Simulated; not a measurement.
# KHg2: a trial structure relaxed, part 2 of 3

Aim: relax KHg2 from this start, structure reported for this formula (Imma, No. 74), and see where it ends.

DFT PBE, scalar-relativistic, plane waves, PAW. Earlier steps stand in the parts before.

## Step 3: The relaxation

Contents of input.yaml:

```yaml
crystal:
  lattice:
    - [-2.58, 4.05, 4.385]
    - [2.58, -4.05, 4.385]
    - [2.58, 4.05, -4.385]
  atoms:
    - { symbol: K, position: [0.297, 0.547, 0.75] }
    - { symbol: K, position: [0.703, 0.453, 0.25] }
    - { symbol: Hg, position: [0.103, 0.163, 0.94] }
    - { symbol: Hg, position: [0.723, 0.163, 0.56] }
    - { symbol: Hg, position: [0.277, 0.837, 0.44] }
    - { symbol: Hg, position: [0.897, 0.837, 0.06] }
basis:
  ecutwfc: 420
kpoints:
  mp_grid: { grid: [10, 10, 10] }
hamiltonian:
  xc: pbe
scf:
  occupations: { method: gaussian, width: 0.1 }
output:
  forces: true
  stress: true
  eigenvalues: true
relax:
  adjacent_minimum: "off"
  f_tol: 0.01
  max_steps: 80
  cell: { stress_tol: 0.05 }
```

Command:

```
dft run input.yaml --threads 1 --pin off --max-ram 2560MiB --backend cpu --events-out ev --progress --plain --runs-dir out
```

Log:

```text
Warning: RAYON_NUM_THREADS=1 ignored (pool sized by the plan → 1); use --threads N
Engine: dft, x86_64-unknown-linux-gnu
Pseudopotentials: kind: paw
Pseudopotential: K, paw, valence charge 9, recommended cutoff 420 eV (normal), K.paw
Pseudopotential: Hg, paw, valence charge 20, recommended cutoff 420 eV (normal), Hg.paw
Functional definition: PBE
  parameter kappa = 0.804
  parameter beta = 0.06672455060314922
  exchange = pbe_x(kappa = kappa, mu = beta*pi^2/3)
  correlation = pbe_c(beta = beta)
Crystal: 6 atoms, lattice volume = 183.275 Å³
Basis set: ecut = 420 eV, 3571 PW (Γ), exchange–correlation on 90×90×90 points (8 copies of the dense FFT grid, shifted against one another)
Bands: 59, of which v1, the nominal top of the filled ones, is band 49 counted from 1 (48 counted from 0)
Symmetry: 8 space group operations
Space group: Imma (ITA 74), of the structure as read, at distance tolerance 5.7e-5 Å
k-points: 171 of 1000
Non-local potential: K, projectors of the file, l = 0: 3, l = 1: 2, l = 2: 2
Non-local potential: Hg, projectors of the file, l = 0: 3, l = 1: 2, l = 2: 2, l = 3: 1
PAW form: soft (Blöchl's): semilocal exchange-correlation on the pseudo side does not see the compensation charge
PAW one-centre angular grid: K, 110 points (default); XC on 64 Gauss nodes
PAW one-centre angular grid: Hg, 590 points (default); XC on 64 Gauss nodes
Initial density: superposition of atomic densities (neutral atoms: chi_scale 0, normalization atom), corrected by the library's trained network
Initial wavefunctions: pseudopotential atomic-orbital guess
Functional: x = pbe(κ = 0.804, μ = 0.2195149727645171), c = pbe(β = 0.06672455060314922)
SCF iter   1: F=—  HF=-58330.946512 eV  |F-HF|=—  |Δ(HF+E_count)|=         —  Δρ=9.47e-4  dr2=2.62e-3  ethr=1.77e-3  ⟨swp⟩=8.3  Hψ=38713  notcnv=0  defer=125
preconditioner: auto → LDOS  [metal: Δε(μ)=0.002 eV  Ē_g=11.276 eV  σ=0.100 eV  W_gap=0.01  n_scr=46 (ndim 8)  ℏωp=21.6 eV  f_vac=0.066  D(μ)=2.87/eV (n_scr^D=16)  β→1.0]
SCF iter   2: F=—  HF=-58330.950922 eV  |F-HF|=—  |Δ(HF+E_count)|=   4.41e-3  Δρ=8.59e-4  dr2=1.52e-3  ethr=2.67e-6  ⟨swp⟩=2.7  Hψ=19545  notcnv=0  defer=152
SCF iter   3: F=—  HF=-58330.950548 eV  |F-HF|=—  |Δ(HF+E_count)|=   3.74e-4  Δρ=2.44e-4  dr2=1.47e-4  ethr=1.55e-6  ⟨swp⟩=2.1  Hψ=15967  notcnv=0  defer=152
SCF iter   4: F=—  HF=-58330.950548 eV  |F-HF|=—  |Δ(HF+E_count)|=   3.32e-7  Δρ=6.18e-5  dr2=1.32e-5  ethr=1.50e-7  ⟨swp⟩=2.0  Hψ=13764  notcnv=0  defer=152
SCF iter   5: F=—  HF=-58330.950374 eV  |F-HF|=—  |Δ(HF+E_count)|=   1.74e-4  Δρ=3.53e-5  dr2=2.66e-6  ethr=1.35e-8  ⟨swp⟩=2.0  Hψ=14798  notcnv=0  defer=152
SCF iter   6: F=—  HF=-58330.950373 eV  |F-HF|=—  |Δ(HF+E_count)|=   4.83e-7  Δρ=1.04e-5  dr2=2.72e-7  ethr=2.71e-9  ⟨swp⟩=2.0  Hψ=14124  notcnv=0  defer=152
SCF iter   7: F=-58330.950373 eV  HF=-58330.950373 eV  |F-HF|=2.26e-9  |Δ(HF+E_count)|=   8.31e-8  Δρ=2.63e-6  dr2=1.28e-8  ethr=1.02e-10  ⟨swp⟩=10.2  Hψ=42488  notcnv=0
SCF 1 converged in 7 iterations: F = -58330.950373 eV  dr2 = 1.28e-8
relax step   1: F+E_penalty+E_count = -58330.95037340 eV  Δ(F+E_penalty+E_count) = +0.000e0 eV  max|allowed force component| = 1.015e-1 eV/Å  Δτ_max = 0.0000 Å  P = +2.094 GPa  Ω = 183.275 Å³  (7 SCF iters, dr2 threshold 1.00e-7 eV, accepted)
Crystal: 6 atoms, lattice volume = 193.470 Å³
Basis set: ecut = 420 eV, 3783 PW (Γ), exchange–correlation on 90×90×90 points (8 copies of the dense FFT grid, shifted against one another)
Initial density: handed on by an earlier stage of this run
Initial wavefunctions: those handed on with the density
iter 1 solved again at ethr=4.44e-5 eV; its pass at ethr=3.10e-3 eV (dr2=4.35e-2 eV) is discarded
SCF iter   1: F=—  HF=-58331.064030 eV  |F-HF|=—  |Δ(HF+E_count)|=         —  Δρ=3.00e-3  dr2=4.70e-2  ethr=4.44e-5  ⟨swp⟩=1.4  Hψ=45258  notcnv=0
preconditioner: auto → LDOS  [metal: Δε(μ)=0.020 eV  Ē_g=11.163 eV  σ=0.100 eV  W_gap=0.11  n_scr=50 (ndim 8)  ℏωp=21.0 eV  f_vac=0.074  D(μ)=3.22/eV (n_scr^D=16)  β→1.0]
SCF iter   2: F=—  HF=-58331.054836 eV  |F-HF|=—  |Δ(HF+E_count)|=   9.19e-3  Δρ=3.33e-3  dr2=2.28e-2  ethr=4.44e-5  ⟨swp⟩=3.2  Hψ=21761  notcnv=0
SCF iter   3: F=—  HF=-58331.049007 eV  |F-HF|=—  |Δ(HF+E_count)|=   5.83e-3  Δρ=6.98e-4  dr2=1.95e-3  ethr=2.32e-5  ⟨swp⟩=2.9  Hψ=16331  notcnv=0
SCF iter   4: F=—  HF=-58331.048401 eV  |F-HF|=—  |Δ(HF+E_count)|=   6.06e-4  Δρ=1.60e-4  dr2=1.12e-4  ethr=1.99e-6  ⟨swp⟩=2.0  Hψ=14144  notcnv=0  defer=1
SCF iter   5: F=—  HF=-58331.048202 eV  |F-HF|=—  |Δ(HF+E_count)|=   1.99e-4  Δρ=8.77e-5  dr2=1.96e-5  ethr=1.14e-7  ⟨swp⟩=2.2  Hψ=17179  notcnv=0  defer=1
SCF iter   6: F=—  HF=-58331.048199 eV  |F-HF|=—  |Δ(HF+E_count)|=   2.79e-6  Δρ=2.00e-5  dr2=6.49e-7  ethr=2.00e-8  ⟨swp⟩=2.1  Hψ=14105  notcnv=0  defer=1
SCF iter   7: F=-58331.048200 eV  HF=-58331.048200 eV  |F-HF|=2.67e-8  |Δ(HF+E_count)|=   1.17e-6  Δρ=4.13e-6  dr2=2.46e-8  ethr=6.12e-10  ⟨swp⟩=9.2  Hψ=42761  notcnv=0
SCF 2 converged in 7 iterations: F = -58331.048200 eV  dr2 = 2.46e-8
relax step   2: F+E_penalty+E_count = -58331.04819993 eV  Δ(F+E_penalty+E_count) = -9.783e-2 eV  max|allowed force component| = 3.924e-2 eV/Å  Δτ_max = 0.0200 Å  P = +0.869 GPa  Ω = 193.470 Å³  energy of the carried Pulay correction = -1.731e-3 eV  (7 SCF iters, dr2 threshold 6.00e-7 eV, accepted)
Crystal: 6 atoms, lattice volume = 201.639 Å³
Basis set: ecut = 420 eV, 3947 PW (Γ), exchange–correlation on 90×90×90 points (8 copies of the dense FFT grid, shifted against one another)
iter 1 solved again at ethr=2.41e-5 eV; its pass at ethr=3.10e-3 eV (dr2=2.36e-2 eV) is discarded
SCF iter   1: F=—  HF=-58331.085911 eV  |F-HF|=—  |Δ(HF+E_count)|=         —  Δρ=2.19e-3  dr2=2.54e-2  ethr=2.41e-5  ⟨swp⟩=1.4  Hψ=45158  notcnv=0
preconditioner: auto → LDOS  [metal: Δε(μ)=0.006 eV  Ē_g=11.025 eV  σ=0.100 eV  W_gap=0.04  n_scr=50 (ndim 8)  ℏωp=20.6 eV  f_vac=0.079  D(μ)=3.41/eV (n_scr^D=16)  β→1.0]
SCF iter   2: F=—  HF=-58331.080296 eV  |F-HF|=—  |Δ(HF+E_count)|=   5.61e-3  Δρ=2.39e-3  dr2=1.11e-2  ethr=2.41e-5  ⟨swp⟩=3.3  Hψ=19977  notcnv=0
SCF iter   3: F=—  HF=-58331.077473 eV  |F-HF|=—  |Δ(HF+E_count)|=   2.82e-3  Δρ=5.93e-4  dr2=1.32e-3  ethr=1.13e-5  ⟨swp⟩=2.1  Hψ=18069  notcnv=0
SCF iter   4: F=—  HF=-58331.077074 eV  |F-HF|=—  |Δ(HF+E_count)|=   3.99e-4  Δρ=1.13e-4  dr2=7.96e-5  ethr=1.34e-6  ⟨swp⟩=2.0  Hψ=14997  notcnv=0
SCF iter   5: F=—  HF=-58331.076882 eV  |F-HF|=—  |Δ(HF+E_count)|=   1.92e-4  Δρ=5.98e-5  dr2=1.13e-5  ethr=8.12e-8  ⟨swp⟩=2.0  Hψ=14866  notcnv=0
SCF iter   6: F=-58331.076881 eV  HF=-58331.076881 eV  |F-HF|=5.75e-7  |Δ(HF+E_count)|=   1.46e-6  Δρ=1.34e-5  dr2=4.22e-7  ethr=6.12e-10  ⟨swp⟩=7.8  Hψ=50680  notcnv=0
SCF 3 converged in 6 iterations: F = -58331.076881 eV  dr2 = 4.22e-7
relax step   3: F+E_penalty+E_count = -58331.07688121 eV  Δ(F+E_penalty+E_count) = -2.868e-2 eV  max|allowed force component| = 1.637e-2 eV/Å  Δτ_max = 0.0086 Å  P = +0.245 GPa  Ω = 201.639 Å³  energy of the carried Pulay correction = -3.053e-3 eV  (6 SCF iters, dr2 threshold 6.00e-7 eV, accepted)
Crystal: 6 atoms, lattice volume = 205.510 Å³
Basis set: ecut = 420 eV, 4031 PW (Γ), exchange–correlation on 90×90×90 points (8 copies of the dense FFT grid, shifted against one another)
iter 1 solved again at ethr=7.82e-6 eV; its pass at ethr=3.10e-3 eV (dr2=7.67e-3 eV) is discarded
SCF iter   1: F=—  HF=-58331.084189 eV  |F-HF|=—  |Δ(HF+E_count)|=         —  Δρ=1.44e-3  dr2=7.47e-3  ethr=7.82e-6  ⟨swp⟩=2.5  Hψ=51570  notcnv=0
preconditioner: auto → LDOS  [metal: Δε(μ)=0.010 eV  Ē_g=10.937 eV  σ=0.100 eV  W_gap=0.05  n_scr=50 (ndim 8)  ℏωp=20.4 eV  f_vac=0.080  D(μ)=3.33/eV (n_scr^D=16)  β→1.0]
SCF iter   2: F=—  HF=-58331.082975 eV  |F-HF|=—  |Δ(HF+E_count)|=   1.21e-3  Δρ=1.39e-3  dr2=4.35e-3  ethr=7.62e-6  ⟨swp⟩=2.0  Hψ=16361  notcnv=0
SCF iter   3: F=—  HF=-58331.081768 eV  |F-HF|=—  |Δ(HF+E_count)|=   1.21e-3  Δρ=2.66e-4  dr2=2.59e-4  ethr=4.44e-6  ⟨swp⟩=2.0  Hψ=17644  notcnv=0
SCF iter   4: F=—  HF=-58331.081524 eV  |F-HF|=—  |Δ(HF+E_count)|=   2.44e-4  Δρ=9.83e-5  dr2=2.62e-5  ethr=2.64e-7  ⟨swp⟩=2.0  Hψ=14644  notcnv=0
SCF iter   5: F=—  HF=-58331.081520 eV  |F-HF|=—  |Δ(HF+E_count)|=   3.42e-6  Δρ=3.45e-5  dr2=3.98e-6  ethr=2.68e-8  ⟨swp⟩=2.0  Hψ=17120  notcnv=0
SCF iter   6: F=-58331.081521 eV  HF=-58331.081521 eV  |F-HF|=1.30e-7  |Δ(HF+E_count)|=   3.34e-7  Δρ=8.08e-6  dr2=1.57e-7  ethr=3.17e-10  ⟨swp⟩=5.7  Hψ=47424  notcnv=0
SCF 4 converged in 6 iterations: F = -58331.081521 eV  dr2 = 1.57e-7
relax step   4: F+E_penalty+E_count = -58331.08152088 eV  Δ(F+E_penalty+E_count) = -4.640e-3 eV  max|allowed force component| = 1.762e-2 eV/Å  Δτ_max = 0.0234 Å  P = -0.030 GPa  Ω = 205.510 Å³  energy of the carried Pulay correction = -3.659e-3 eV  (6 SCF iters, dr2 threshold 3.11e-7 eV, accepted)
Crystal: 6 atoms, lattice volume = 205.087 Å³
Basis set: ecut = 420 eV, 4015 PW (Γ), exchange–correlation on 90×90×90 points (8 copies of the dense FFT grid, shifted against one another)
iter 1 solved again at ethr=1.46e-6 eV; its pass at ethr=3.10e-3 eV (dr2=1.43e-3 eV) is discarded
SCF iter   1: F=—  HF=-58331.082521 eV  |F-HF|=—  |Δ(HF+E_count)|=         —  Δρ=5.81e-4  dr2=1.33e-3  ethr=1.46e-6  ⟨swp⟩=2.0  Hψ=44444  notcnv=0
preconditioner: auto → LDOS  [metal: Δε(μ)=0.009 eV  Ē_g=10.919 eV  σ=0.100 eV  W_gap=0.05  n_scr=50 (ndim 8)  ℏωp=20.4 eV  f_vac=0.081  D(μ)=3.30/eV (n_scr^D=16)  β→1.0]
SCF iter   2: F=—  HF=-58331.082407 eV  |F-HF|=—  |Δ(HF+E_count)|=   1.14e-4  Δρ=6.06e-4  dr2=1.00e-3  ethr=1.36e-6  ⟨swp⟩=2.0  Hψ=15790  notcnv=0
SCF iter   3: F=—  HF=-58331.082106 eV  |F-HF|=—  |Δ(HF+E_count)|=   3.01e-4  Δρ=3.94e-5  dr2=8.87e-6  ethr=1.02e-6  ⟨swp⟩=2.0  Hψ=15404  notcnv=0
SCF iter   4: F=—  HF=-58331.081920 eV  |F-HF|=—  |Δ(HF+E_count)|=   1.86e-4  Δρ=2.05e-5  dr2=1.03e-6  ethr=9.05e-9  ⟨swp⟩=2.0  Hψ=17848  notcnv=0
SCF iter   5: F=—  HF=-58331.081920 eV  |F-HF|=—  |Δ(HF+E_count)|=   9.04e-8  Δρ=6.34e-6  dr2=1.34e-7  ethr=1.06e-9  ⟨swp⟩=2.0  Hψ=15394  notcnv=0
SCF iter   6: F=-58331.081920 eV  HF=-58331.081920 eV  |F-HF|=3.83e-9  |Δ(HF+E_count)|=   3.77e-8  Δρ=2.48e-6  dr2=1.62e-8  ethr=1.98e-11  ⟨swp⟩=6.7  Hψ=39162  notcnv=0
SCF 5 converged in 6 iterations: F = -58331.081920 eV  dr2 = 1.62e-8
relax step   5: F+E_penalty+E_count = -58331.08191993 eV  Δ(F+E_penalty+E_count) = -3.991e-4 eV  max|allowed force component| = 4.107e-3 eV/Å  Δτ_max = 0.0111 Å  P = +0.000 GPa  Ω = 205.087 Å³  energy of the carried Pulay correction = -3.594e-3 eV  (6 SCF iters, dr2 threshold 1.94e-8 eV, accepted)
Basis set: ecut = 420 eV, 4015 PW (Γ), exchange–correlation on 96×96×96 points (8 copies of the dense FFT grid, shifted against one another)
Initial wavefunctions: pseudopotential atomic-orbital guess (no wavefunctions were taken with the density)
iter 1 solved again at ethr=1.29e-7 eV; its pass at ethr=3.10e-3 eV (dr2=1.26e-4 eV) is discarded
SCF iter   1: F=—  HF=-58331.077966 eV  |F-HF|=—  |Δ(HF+E_count)|=         —  Δρ=3.84e-4  dr2=1.55e-5  ethr=1.29e-7  ⟨swp⟩=3.1  Hψ=64876  notcnv=0
preconditioner: auto → LDOS  [metal: Δε(μ)=0.003 eV  Ē_g=10.922 eV  σ=0.100 eV  W_gap=0.02  n_scr=50 (ndim 8)  ℏωp=20.4 eV  f_vac=0.080  D(μ)=3.31/eV (n_scr^D=16)  β→1.0]
SCF iter   2: F=—  HF=-58331.084827 eV  |F-HF|=—  |Δ(HF+E_count)|=   6.86e-3  Δρ=2.71e-5  dr2=1.46e-6  ethr=1.59e-8  ⟨swp⟩=2.3  Hψ=18574  notcnv=0
SCF iter   3: F=—  HF=-58331.084705 eV  |F-HF|=—  |Δ(HF+E_count)|=   1.22e-4  Δρ=1.38e-5  dr2=5.68e-7  ethr=1.49e-9  ⟨swp⟩=2.2  Hψ=18458  notcnv=0
SCF iter   4: F=—  HF=-58331.084706 eV  |F-HF|=—  |Δ(HF+E_count)|=   2.76e-7  Δρ=7.08e-6  dr2=1.19e-7  ethr=5.80e-10  ⟨swp⟩=3.0  Hψ=15971  notcnv=0
SCF iter   5: F=—  HF=-58331.084706 eV  |F-HF|=—  |Δ(HF+E_count)|=   1.28e-7  Δρ=2.81e-6  dr2=2.45e-8  ethr=1.21e-10  ⟨swp⟩=2.9  Hψ=17406  notcnv=0
SCF iter   6: F=—  HF=-58331.084706 eV  |F-HF|=—  |Δ(HF+E_count)|=   4.87e-8  Δρ=1.10e-6  dr2=2.23e-9  ethr=2.50e-11  ⟨swp⟩=2.0  Hψ=15413  notcnv=0
SCF iter   7: F=-58331.084706 eV  HF=-58331.084706 eV  |F-HF|=3.57e-10  |Δ(HF+E_count)|=  7.13e-10  Δρ=1.85e-7  dr2=5.84e-11  ethr=1.00e-12  ⟨swp⟩=4.1  Hψ=45211  notcnv=0
SCF 6 converged in 7 iterations: F = -58331.084706 eV  dr2 = 5.84e-11
relax step   6: F+E_penalty+E_count = -58331.08470583 eV  Δ(F+E_penalty+E_count) = -2.786e-3 eV  max|allowed force component| = 4.114e-3 eV/Å  Δτ_max = 0.0000 Å  P = -0.006 GPa  Ω = 205.087 Å³  stress off target by 1.22e-2 GPa  SCF on the basis re-selected at this cell (its energy is not comparable with the rows above)  (7 SCF iters)
basis re-selected at this cell: Δ(F+E_penalty+E_count) = -2.786e-3 eV, ΔP = -0.006 GPa vs the last step (what re-selecting the basis moved, of the pressure what is left beyond the Pulay correction that the steps carried, after the strain that the cell walked since its last selection, with what the two solves' SCF thresholds leave and, on support functions, any second-order correction that the steps lacked; it is no measure of the basis error at this ecutwfc). The dense FFT grid was sized anew with the basis: this SCF ran on 48×48×48 points, the steps before it on 45×45×45, so part of this shift can come from that change (see relax.cell in the input reference). This SCF's stress stands 1.22e-2 GPa from its target on what of the cell is left free (relax.cell.stress_tol is 5.00e-2 GPa) and its largest allowed force component is 4.11e-3 eV/Å (relax.f_tol is 1.00e-2 eV/Å): within both
SCF converged after 7 iterations
Free energy (F): -58331.084706 eV
Harris-Foulkes:  -58331.084706 eV  (|F-HF|=3.57e-10)
Internal energy: -58331.068172 eV  (E = F + TS)
E sigma→0 (E₀):  -58331.076439 eV
Entropy (-TS):   -0.016534 eV (-2.756 meV/atom)
Fermi energy:    8.242833 eV
--- Per-component energies (eV) ---
  E_band       = -2249.457891
  E_kinetic    = 2925.392639
  E_local      = -15063.098624  (includes V_loc(G=0)·N_el)
  E_nonlocal   = 312.783068
  E_hartree    = 6392.249745
  E_xc         = -1152.348644
  E_vxc        = -1378.905744  (∫ρ·V_xc dr)
  E_paw        = -41343.308968  (= ΣΔE_a)
  E_vpaw       = -1830.131948  (= ΣTr[D̂ρ^β])
  E_aug_tail   = 0.003707  (compensation charges beyond the density's cutoff)
  E_ewald      = -10402.741095
  E_smearing   = -0.016534  (= −TS)
  E_closure    = 0.000000  (closes the sum)
  Σ components = -58331.084706   (vs F -58331.084706, Δ=0.00e0)
--- Forces (eV/Å), atoms counted from 1 ---
  atom   1  K      0.00000000     0.00000000     0.00411377
  atom   2  K      0.00000000     0.00000000    -0.00411377
  atom   3  Hg     0.00000000     0.00259371     0.00029517
  atom   4  Hg     0.00000000    -0.00259371     0.00029517
  atom   5  Hg     0.00000000     0.00259371    -0.00029517
  atom   6  Hg     0.00000000    -0.00259371    -0.00029517
  max |Σ_I F_I| component: 8.67e-19 eV/Å
--- Stress (GPa, compression-positive) ---
       -0.007460       0.000000       0.000000
        0.000000       0.000936       0.000000
        0.000000       0.000000      -0.012214
  P = ⅓ Tr σ = -0.0062 GPa (-0.062 kbar)
--- Band table (eV; the first three rows and the last of 171) ---
  k-point 0: bands = ["-106.8013", "-106.8009", "-106.8005", "-106.8004", "-55.2500", "-55.2499", "-55.2488", "-55.2441", "-55.2417", "-55.2405", "-55.2343", "-55.2309", "-55.2295", "-55.2243", "-55.2213", "-55.2210", "-23.0748", "-23.0669", "-6.6491", "-6.5815", "-6.5605", "-6.5603", "-6.5590", "-6.5427", "0.7371", "0.8847", "0.8851", "0.9378", "1.0439", "1.0577", "1.0595", "1.0897", "1.1813", "1.2574", "1.2971", "1.3487", "1.3729", "1.4492", "1.4558", "1.4949", "1.5676", "1.6950", "1.8386", "1.8680", "1.9074", "4.3546", "5.4535", "6.7409", "8.0323", "9.2198", "9.2513", "9.3995", "9.4564", "11.3445", "11.7414", "11.7776", "12.1365", "12.5494", "13.2697"]
  k-point 1: bands = ["-106.8013", "-106.8009", "-106.8005", "-106.8004", "-55.2499", "-55.2496", "-55.2488", "-55.2440", "-55.2419", "-55.2402", "-55.2345", "-55.2307", "-55.2300", "-55.2246", "-55.2210", "-55.2208", "-23.0745", "-23.0671", "-6.6466", "-6.5823", "-6.5637", "-6.5613", "-6.5570", "-6.5449", "0.7459", "0.8296", "0.9231", "0.9446", "1.0166", "1.0456", "1.0721", "1.0806", "1.2000", "1.2199", "1.2995", "1.3598", "1.3909", "1.4528", "1.5021", "1.5465", "1.5775", "1.6846", "1.8214", "1.9016", "1.9068", "4.3569", "5.3133", "6.5946", "8.1638", "8.9139", "9.1554", "9.3546", "9.8623", "11.5199", "11.5205", "11.8952", "11.9610", "12.6246", "13.7108"]
  k-point 2: bands = ["-106.8012", "-106.8008", "-106.8006", "-106.8005", "-55.2498", "-55.2490", "-55.2488", "-55.2436", "-55.2425", "-55.2395", "-55.2353", "-55.2313", "-55.2302", "-55.2253", "-55.2205", "-55.2204", "-23.0739", "-23.0676", "-6.6394", "-6.5844", "-6.5685", "-6.5644", "-6.5556", "-6.5503", "0.7665", "0.7858", "0.9093", "0.9612", "0.9936", "1.0178", "1.0349", "1.1100", "1.1631", "1.2311", "1.3099", "1.3428", "1.4406", "1.4921", "1.5256", "1.6049", "1.6614", "1.7075", "1.8856", "1.8861", "1.9577", "4.3846", "4.9497", "6.2267", "8.5063", "8.5139", "9.0733", "9.1709", "10.3785", "11.2947", "11.4070", "11.9338", "12.5221", "13.0920", "13.5286"]
  k-point 170: bands = ["-106.8011", "-106.8011", "-106.8007", "-106.8002", "-55.2507", "-55.2492", "-55.2474", "-55.2456", "-55.2446", "-55.2377", "-55.2303", "-55.2302", "-55.2301", "-55.2272", "-55.2259", "-55.2173", "-23.0731", "-23.0685", "-6.6601", "-6.5974", "-6.5715", "-6.5530", "-6.5460", "-6.5385", "0.7895", "0.8115", "0.8193", "0.9642", "0.9647", "1.0448", "1.0709", "1.1041", "1.1875", "1.2270", "1.3213", "1.4092", "1.4315", "1.4561", "1.4624", "1.5929", "1.6255", "1.7403", "1.8060", "1.9126", "2.8231", "3.4103", "3.9413", "6.8693", "8.4642", "8.7120", "9.4213", "11.0326", "11.1384", "11.5232", "11.9827", "12.0446", "12.6498", "12.9976", "13.0631"]
--- Relaxed structure (5 steps of the walk, 5 accepted, 1 SCFs on fresh bases) ---
  F+E_penalty+E_count = -58331.08470583 eV   max|allowed force component| = 4.114e-3 eV/Å   (the final SCF, on the basis selected at the relaxed cell)
  cell:  # Å, volume = 205.0867 Å³
    - [-2.669434443929815, 4.0980968663655, 4.686794598774075]
    - [2.669434443929815, -4.0980968663655, 4.686794598774075]
    - [2.669434443929815, 4.0980968663655, -4.686794598774075]
  atoms:
    - { symbol: K, position: [0.29770519790518846, 0.5477051979051885, 0.75] }
    - { symbol: K, position: [0.7022948020948115, 0.45229480209481165, 0.25] }
    - { symbol: Hg, position: [0.10932009365483092, 0.16335015998327235, 0.9459699336715586] }
    - { symbol: Hg, position: [0.7173802263117138, 0.16335015998327243, 0.5540300663284414] }
    - { symbol: Hg, position: [0.2826197736882863, 0.8366498400167277, 0.4459699336715586] }
    - { symbol: Hg, position: [0.8906799063451691, 0.8366498400167277, 0.05403006632844146] }
```

Wall time 12 min (1 thread of Intel Xeon Platinum 8259CL at 2.50GHz (Skylake/Cascade Lake), shared host); peak memory 1.4 GiB.

Relaxation path:

| step | energy from step 1 (eV/cell) | largest force component (eV/Å) | pressure (GPa) | volume (Å³) |
| --- | --- | --- | --- | --- |
| 1 | 0.0000 | 0.1015 | 2.09 | 183.28 |
| 2 | -0.0978 | 0.0392 | 0.87 | 193.47 |
| 3 | -0.1265 | 0.0164 | 0.25 | 201.64 |
| 4 | -0.1311 | 0.0176 | -0.03 | 205.51 |
| 5 | -0.1315 | 0.0041 | 0.00 | 205.09 |
| 6 | -0.1343 | 0.0041 | -0.01 | 205.09 |

Step 1 is the start. Step 6 repeats the geometry before it on a plane-wave basis chosen anew for that cell, so its energy need not be comparable with the rows above.

Lengths and angles in the start's conventional setting:

|  | before | after | change |
| --- | --- | --- | --- |
| a (Å) | 5.160 | 5.339 | +3.5 % |
| b (Å) | 8.100 | 8.196 | +1.2 % |
| c (Å) | 8.770 | 9.374 | +6.9 % |
| volume (Å³/atom) | 30.55 | 34.18 | +11.9 % |
| shortest distance (Å) | 2.998 | 3.125 | +4.2 % |
| space group (0.01 Å) | Imma | Imma | same |

The run keeps the 8 symmetry operations of the start, so it could not have lowered the symmetry.

[end of part 2 of 3]
